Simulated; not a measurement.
# TaCl (septet): PBE, BLYP, r2SCAN, B97M-V, PBE0, B3LYP over vertical spin and charge gaps, def2-QZVPP, part 2 of 3

Earlier steps stand in the parts before.

## (13) r2SCAN, charge 0, quintet

Contents of in.yaml:

```yaml
crystal:
  periodic: [false, false, false]
  atoms:
    - {symbol: Ta, position_ang: [0.000000, 0.000000, 0.000000]}
    - {symbol: Cl, position_ang: [0.000000, 0.000000, 2.875200]}
basis:
  gaussian: {orbitals: "def2-QZVPP.json"}
magnetization: {spin_polarized: true, initial_magnetization: 4}
hamiltonian: {xc: {name: r2SCAN}}
```

Command:

```console
> dft run in.yaml --threads 2 --pin off --events-out ev --progress --plain --max-ram 24576MiB --backend cuda --devices 0, --max-vram 18GiB
```

Standard output, cut to the lines that bear on the results:

```text
Functional definition: r2SCAN
  name "r2SCAN"
  cite "Furness, Kaplan, Ning, Perdew & Sun, J. Phys. Chem. Lett. 11, 8208 (2020) doi:10.1021/acs.jpclett.0c02405"
  cite "Furness, Kaplan, Ning, Perdew & Sun, J. Phys. Chem. Lett. 11, 9248 (2020) doi:10.1021/acs.jpclett.0c03077"
  parent r2scan
[...]
720 factors; their error is unknown
[...]
mean field -14071.67655111 eV, -517.1245751282 hartree, gradient 2.2e-6 eV, S^2 6.013141; 12 other end points of the search recorded, 0 dependent functions left out
reference -14071.67656839 eV, -517.1245757633 hartree; 17, 13 occupied and 134, 138 virtual orbitals, 720 factors
Total energy: -14071.67656839 eV, -517.1245757633 hartree
```

Wall time 16 s (1 × H100 (card shared with other runs) with 2 threads of AMD EPYC 7R13, shared host); peak host memory 0.86 GiB.

From the report: ⟨S²⟩ of the determinant 6.013 (pure quintet: 6.00).

From charge 0, septet: -3.584 eV.

## (14) r2SCAN, charge 0, nonet

in.yaml: that of step 13 with these lines changed.

```diff
@@ -7,3 +7,3 @@
   gaussian: {orbitals: "def2-QZVPP.json"}
-magnetization: {spin_polarized: true, initial_magnetization: 4}
+magnetization: {spin_polarized: true, initial_magnetization: 8}
 hamiltonian: {xc: {name: r2SCAN}}
```

Launched as before.

Standard output, cut to the lines that bear on the results:

```text
Functional definition: r2SCAN
  name "r2SCAN"
  cite "Furness, Kaplan, Ning, Perdew & Sun, J. Phys. Chem. Lett. 11, 8208 (2020) doi:10.1021/acs.jpclett.0c02405"
  cite "Furness, Kaplan, Ning, Perdew & Sun, J. Phys. Chem. Lett. 11, 9248 (2020) doi:10.1021/acs.jpclett.0c03077"
  parent r2scan
[...]
720 factors; their error is unknown
[...]
mean field -14059.42194119 eV, -516.6742265202 hartree, gradient 2.7e-6 eV, S^2 20.007874; 9 other end points of the search recorded, 0 dependent functions left out
reference -14059.42196047 eV, -516.6742272286 hartree; 19, 11 occupied and 132, 140 virtual orbitals, 720 factors
Total energy: -14059.42196047 eV, -516.6742272286 hartree
```

It took 14 s on 1 × H100 (card shared with other runs) with 2 threads of AMD EPYC 7R13, shared host; peak host memory 0.86 GiB.

From the report: ⟨S²⟩ of the determinant 20.008 (pure nonet: 20.00).

From charge 0, septet: +8.671 eV.

## (15) r2SCAN, charge 1, sextet

in.yaml: that of step 14 with these lines changed.

```diff
@@ -7,3 +7,4 @@
   gaussian: {orbitals: "def2-QZVPP.json"}
-magnetization: {spin_polarized: true, initial_magnetization: 8}
+total_charge: 1
+magnetization: {spin_polarized: true, initial_magnetization: 5}
 hamiltonian: {xc: {name: r2SCAN}}
```

Same command.

Standard output, cut to the lines that bear on the results:

```text
Functional definition: r2SCAN
  name "r2SCAN"
  cite "Furness, Kaplan, Ning, Perdew & Sun, J. Phys. Chem. Lett. 11, 8208 (2020) doi:10.1021/acs.jpclett.0c02405"
  cite "Furness, Kaplan, Ning, Perdew & Sun, J. Phys. Chem. Lett. 11, 9248 (2020) doi:10.1021/acs.jpclett.0c03077"
  parent r2scan
[...]
720 factors; their error is unknown
[...]
mean field -14061.93493861 eV, -516.7665774721 hartree, gradient 6.8e-7 eV, S^2 8.759535; 16 other end points of the search recorded, 0 dependent functions left out
reference -14061.93495325 eV, -516.7665780101 hartree; 17, 12 occupied and 134, 139 virtual orbitals, 720 factors
Total energy: -14061.93495325 eV, -516.7665780101 hartree
```

Run time: 36 s. Hardware: 1 × H100 (card shared with other runs) with 2 threads of AMD EPYC 7R13, shared host; peak host memory 0.86 GiB.

From the report: ⟨S²⟩ of the determinant 8.760 (pure sextet: 8.75).

From charge 0, septet: +6.158 eV.

## (16) r2SCAN, charge 1, octet

in.yaml: that of step 15 with these lines changed.

```diff
@@ -8,3 +8,3 @@
 total_charge: 1
-magnetization: {spin_polarized: true, initial_magnetization: 5}
+magnetization: {spin_polarized: true, initial_magnetization: 7}
 hamiltonian: {xc: {name: r2SCAN}}
```

Same command.

Standard output, cut to the lines that bear on the results:

```text
Functional definition: r2SCAN
  name "r2SCAN"
  cite "Furness, Kaplan, Ning, Perdew & Sun, J. Phys. Chem. Lett. 11, 8208 (2020) doi:10.1021/acs.jpclett.0c02405"
  cite "Furness, Kaplan, Ning, Perdew & Sun, J. Phys. Chem. Lett. 11, 9248 (2020) doi:10.1021/acs.jpclett.0c03077"
  parent r2scan
[...]
720 factors; their error is unknown
[...]
mean field -14054.94221594 eV, -516.5095996540 hartree, gradient 2.9e-6 eV, S^2 15.758175; 18 other end points of the search recorded, 0 dependent functions left out
reference -14054.94223397 eV, -516.5096003164 hartree; 18, 11 occupied and 133, 140 virtual orbitals, 720 factors
Total energy: -14054.94223397 eV, -516.5096003164 hartree
```

Wall time 31 s (1 × H100 (card shared with other runs) with 2 threads of AMD EPYC 7R13, shared host); peak host memory 0.87 GiB.

From the report: ⟨S²⟩ of the determinant 15.758 (pure octet: 15.75).

From charge 0, septet: +13.151 eV.

## (17) B97M-V, charge 0, septet

Contents of in.yaml:

```yaml
crystal:
  periodic: [false, false, false]
  atoms:
    - {symbol: Ta, position_ang: [0.000000, 0.000000, 0.000000]}
    - {symbol: Cl, position_ang: [0.000000, 0.000000, 2.875200]}
basis:
  gaussian: {orbitals: "def2-QZVPP.json"}
magnetization: {spin_polarized: true, initial_magnetization: 6}
hamiltonian: {xc: {name: B97M-V}}
```

Same command.

Standard output, cut to the lines that bear on the results:

```text
Functional definition: B97M-V
  name "B97M-V"
  cite "Mardirossian & Head-Gordon, J. Chem. Phys. 142, 074111 (2015) doi:10.1063/1.4907719"
  cite "Becke, J. Chem. Phys. 107, 8554 (1997) doi:10.1063/1.475007"
  cite "Vydrov & Van Voorhis, J. Chem. Phys. 133, 244103 (2010) doi:10.1063/1.3521275"
  # Of w^i u^j: cxij and so on, Table III.
[...]
  gx(w, u) = cx00 + cx01*u + cx02*u^2 + (cx10 + cx11*u)*w
[...]
  gos(w, u) = cos00 + cos01*u + cos03*u^3 + cos10*w + cos32*w^3*u^2
[...]
      + integral(e_c_pw_mod_opposite_spin*gos(b97_w_opposite, b97_u_opposite)) + vv10(b, c)
720 factors; their error is unknown
[...]
mean field -14064.53947499 eV, -516.8622924187 hartree, gradient 4.2e-6 eV, S^2 12.005773; 11 other end points of the search recorded, 0 dependent functions left out
reference -14064.53953628 eV, -516.8622946708 hartree; 18, 12 occupied and 133, 139 virtual orbitals, 720 factors
Total energy: -14064.53953628 eV, -516.8622946708 hartree
```

Wall time 51 s (1 × H100 (card shared with other runs) with 2 threads of AMD EPYC 7R13, shared host); peak host memory 0.94 GiB.

From the report: ⟨S²⟩ of the determinant 12.006 (pure septet: 12.00).

## (18) B97M-V, charge 0, quintet

in.yaml: that of step 17 with these lines changed.

```diff
@@ -7,3 +7,3 @@
   gaussian: {orbitals: "def2-QZVPP.json"}
-magnetization: {spin_polarized: true, initial_magnetization: 6}
+magnetization: {spin_polarized: true, initial_magnetization: 4}
 hamiltonian: {xc: {name: B97M-V}}
```

Launched as before.

Standard output, cut to the lines that bear on the results:

```text
Functional definition: B97M-V
  name "B97M-V"
  cite "Mardirossian & Head-Gordon, J. Chem. Phys. 142, 074111 (2015) doi:10.1063/1.4907719"
  cite "Becke, J. Chem. Phys. 107, 8554 (1997) doi:10.1063/1.475007"
  cite "Vydrov & Van Voorhis, J. Chem. Phys. 133, 244103 (2010) doi:10.1063/1.3521275"
  # Of w^i u^j: cxij and so on, Table III.
[...]
  gx(w, u) = cx00 + cx01*u + cx02*u^2 + (cx10 + cx11*u)*w
[...]
  gos(w, u) = cos00 + cos01*u + cos03*u^3 + cos10*w + cos32*w^3*u^2
[...]
      + integral(e_c_pw_mod_opposite_spin*gos(b97_w_opposite, b97_u_opposite)) + vv10(b, c)
720 factors; their error is unknown
[...]
mean field -14068.35922865 eV, -517.0026657765 hartree, gradient 1.8e-6 eV, S^2 6.012611; 12 other end points of the search recorded, 0 dependent functions left out
reference -14068.35928491 eV, -517.0026678441 hartree; 17, 13 occupied and 134, 138 virtual orbitals, 720 factors
Total energy: -14068.35928491 eV, -517.0026678441 hartree
```

Wall time 33 s (1 × H100 (card shared with other runs) with 2 threads of AMD EPYC 7R13, shared host); peak host memory 0.95 GiB.

From the report: ⟨S²⟩ of the determinant 6.013 (pure quintet: 6.00).

From charge 0, septet: -3.820 eV.

## (19) B97M-V, charge 0, nonet

in.yaml: that of step 18 with these lines changed.

```diff
@@ -7,3 +7,3 @@
   gaussian: {orbitals: "def2-QZVPP.json"}
-magnetization: {spin_polarized: true, initial_magnetization: 4}
+magnetization: {spin_polarized: true, initial_magnetization: 8}
 hamiltonian: {xc: {name: B97M-V}}
```

Launched as before.

Standard output, cut to the lines that bear on the results:

```text
Functional definition: B97M-V
  name "B97M-V"
  cite "Mardirossian & Head-Gordon, J. Chem. Phys. 142, 074111 (2015) doi:10.1063/1.4907719"
  cite "Becke, J. Chem. Phys. 107, 8554 (1997) doi:10.1063/1.475007"
  cite "Vydrov & Van Voorhis, J. Chem. Phys. 133, 244103 (2010) doi:10.1063/1.3521275"
  # Of w^i u^j: cxij and so on, Table III.
[...]
  gx(w, u) = cx00 + cx01*u + cx02*u^2 + (cx10 + cx11*u)*w
[...]
  gos(w, u) = cos00 + cos01*u + cos03*u^3 + cos10*w + cos32*w^3*u^2
[...]
      + integral(e_c_pw_mod_opposite_spin*gos(b97_w_opposite, b97_u_opposite)) + vv10(b, c)
720 factors; their error is unknown
[...]
mean field -14055.63075852 eV, -516.5349031268 hartree, gradient 6.2e-6 eV, S^2 20.005122; 9 other end points of the search recorded, 0 dependent functions left out
reference -14055.63081696 eV, -516.5349052747 hartree; 19, 11 occupied and 132, 140 virtual orbitals, 720 factors
Total energy: -14055.63081696 eV, -516.5349052747 hartree
```

Run time: 16 s. Hardware: 1 × H100 (card shared with other runs) with 2 threads of AMD EPYC 7R13, shared host; peak host memory 0.95 GiB.

From the report: ⟨S²⟩ of the determinant 20.005 (pure nonet: 20.00).

From charge 0, septet: +8.909 eV.

## (20) B97M-V, charge 1, sextet

in.yaml: that of step 19 with these lines changed.

```diff
@@ -7,3 +7,4 @@
   gaussian: {orbitals: "def2-QZVPP.json"}
-magnetization: {spin_polarized: true, initial_magnetization: 8}
+total_charge: 1
+magnetization: {spin_polarized: true, initial_magnetization: 5}
 hamiltonian: {xc: {name: B97M-V}}
```

Launched as before.

Standard output, cut to the lines that bear on the results:

```text
Functional definition: B97M-V
  name "B97M-V"
  cite "Mardirossian & Head-Gordon, J. Chem. Phys. 142, 074111 (2015) doi:10.1063/1.4907719"
  cite "Becke, J. Chem. Phys. 107, 8554 (1997) doi:10.1063/1.475007"
  cite "Vydrov & Van Voorhis, J. Chem. Phys. 133, 244103 (2010) doi:10.1063/1.3521275"
  # Of w^i u^j: cxij and so on, Table III.
[...]
  gx(w, u) = cx00 + cx01*u + cx02*u^2 + (cx10 + cx11*u)*w
[...]
  gos(w, u) = cos00 + cos01*u + cos03*u^3 + cos10*w + cos32*w^3*u^2
[...]
      + integral(e_c_pw_mod_opposite_spin*gos(b97_w_opposite, b97_u_opposite)) + vv10(b, c)
720 factors; their error is unknown
[...]
mean field -14058.57795461 eV, -516.6432105856 hartree, gradient 3.4e-6 eV, S^2 8.756442; 15 other end points of the search recorded, 0 dependent functions left out
reference -14058.57801779 eV, -516.6432129073 hartree; 17, 12 occupied and 134, 139 virtual orbitals, 720 factors
Total energy: -14058.57801779 eV, -516.6432129073 hartree
```

Wall time 37 s (1 × H100 (card shared with other runs) with 2 threads of AMD EPYC 7R13, shared host); peak host memory 0.94 GiB.

From the report: ⟨S²⟩ of the determinant 8.756 (pure sextet: 8.75).

From charge 0, septet: +5.962 eV.

## (21) B97M-V, charge 1, octet

in.yaml: that of step 20 with these lines changed.

```diff
@@ -8,3 +8,3 @@
 total_charge: 1
-magnetization: {spin_polarized: true, initial_magnetization: 5}
+magnetization: {spin_polarized: true, initial_magnetization: 7}
 hamiltonian: {xc: {name: B97M-V}}
```

Launched as before.

Standard output, cut to the lines that bear on the results:

```text
Functional definition: B97M-V
  name "B97M-V"
  cite "Mardirossian & Head-Gordon, J. Chem. Phys. 142, 074111 (2015) doi:10.1063/1.4907719"
  cite "Becke, J. Chem. Phys. 107, 8554 (1997) doi:10.1063/1.475007"
  cite "Vydrov & Van Voorhis, J. Chem. Phys. 133, 244103 (2010) doi:10.1063/1.3521275"
  # Of w^i u^j: cxij and so on, Table III.
[...]
  gx(w, u) = cx00 + cx01*u + cx02*u^2 + (cx10 + cx11*u)*w
[...]
  gos(w, u) = cos00 + cos01*u + cos03*u^3 + cos10*w + cos32*w^3*u^2
[...]
      + integral(e_c_pw_mod_opposite_spin*gos(b97_w_opposite, b97_u_opposite)) + vv10(b, c)
720 factors; their error is unknown
[...]
mean field -14051.32149596 eV, -516.3765406487 hartree, gradient 7.9e-6 eV, S^2 15.755345; 9 other end points of the search recorded, 0 dependent functions left out
reference -14051.32156456 eV, -516.3765431697 hartree; 18, 11 occupied and 133, 140 virtual orbitals, 720 factors
Total energy: -14051.32156456 eV, -516.3765431697 hartree
```

Run time: 57 s. Hardware: 1 × H100 (card shared with other runs) with 2 threads of AMD EPYC 7R13, shared host; peak host memory 0.95 GiB.

From the report: ⟨S²⟩ of the determinant 15.755 (pure octet: 15.75).

From charge 0, septet: +13.218 eV.

## (22) PBE0, charge 0, septet

Contents of in.yaml:

```yaml
crystal:
  periodic: [false, false, false]
  atoms:
    - {symbol: Ta, position_ang: [0.000000, 0.000000, 0.000000]}
    - {symbol: Cl, position_ang: [0.000000, 0.000000, 2.875200]}
basis:
  gaussian: {orbitals: "def2-QZVPP.json"}
magnetization: {spin_polarized: true, initial_magnetization: 6}
hamiltonian: {xc: {name: PBE0}}
output: {orbitals: {seedname: orbitals}}
```

The command is unchanged.

Standard output, cut to the lines that bear on the results:

```text
Functional definition: PBE0
  name "PBE0"
  cite "Adamo & Barone, J. Chem. Phys. 110, 6158 (1999) doi:10.1063/1.478522"
  cite "Perdew, Burke & Ernzerhof, Phys. Rev. Lett. 77, 3865 (1996) doi:10.1103/PhysRevLett.77.3865"
  parent pbe
[...]
835 factors; their error is unknown
[...]
mean field -14063.56722369 eV, -516.8265628424 hartree, gradient 9.9e-6 eV, S^2 12.006180; 4 other end points of the search recorded, 0 dependent functions left out
reference -14063.56725662 eV, -516.8265640526 hartree; 18, 12 occupied and 133, 139 virtual orbitals, 835 factors
Total energy: -14063.56725662 eV, -516.8265640526 hartree
```

It took 12 s on 1 × H100 (card shared with other runs) with 2 threads of AMD EPYC 7R13, shared host; peak host memory 0.84 GiB.

From the report: ⟨S²⟩ of the determinant 12.006 (pure septet: 12.00).

(Part 2 of 3 ends here.)
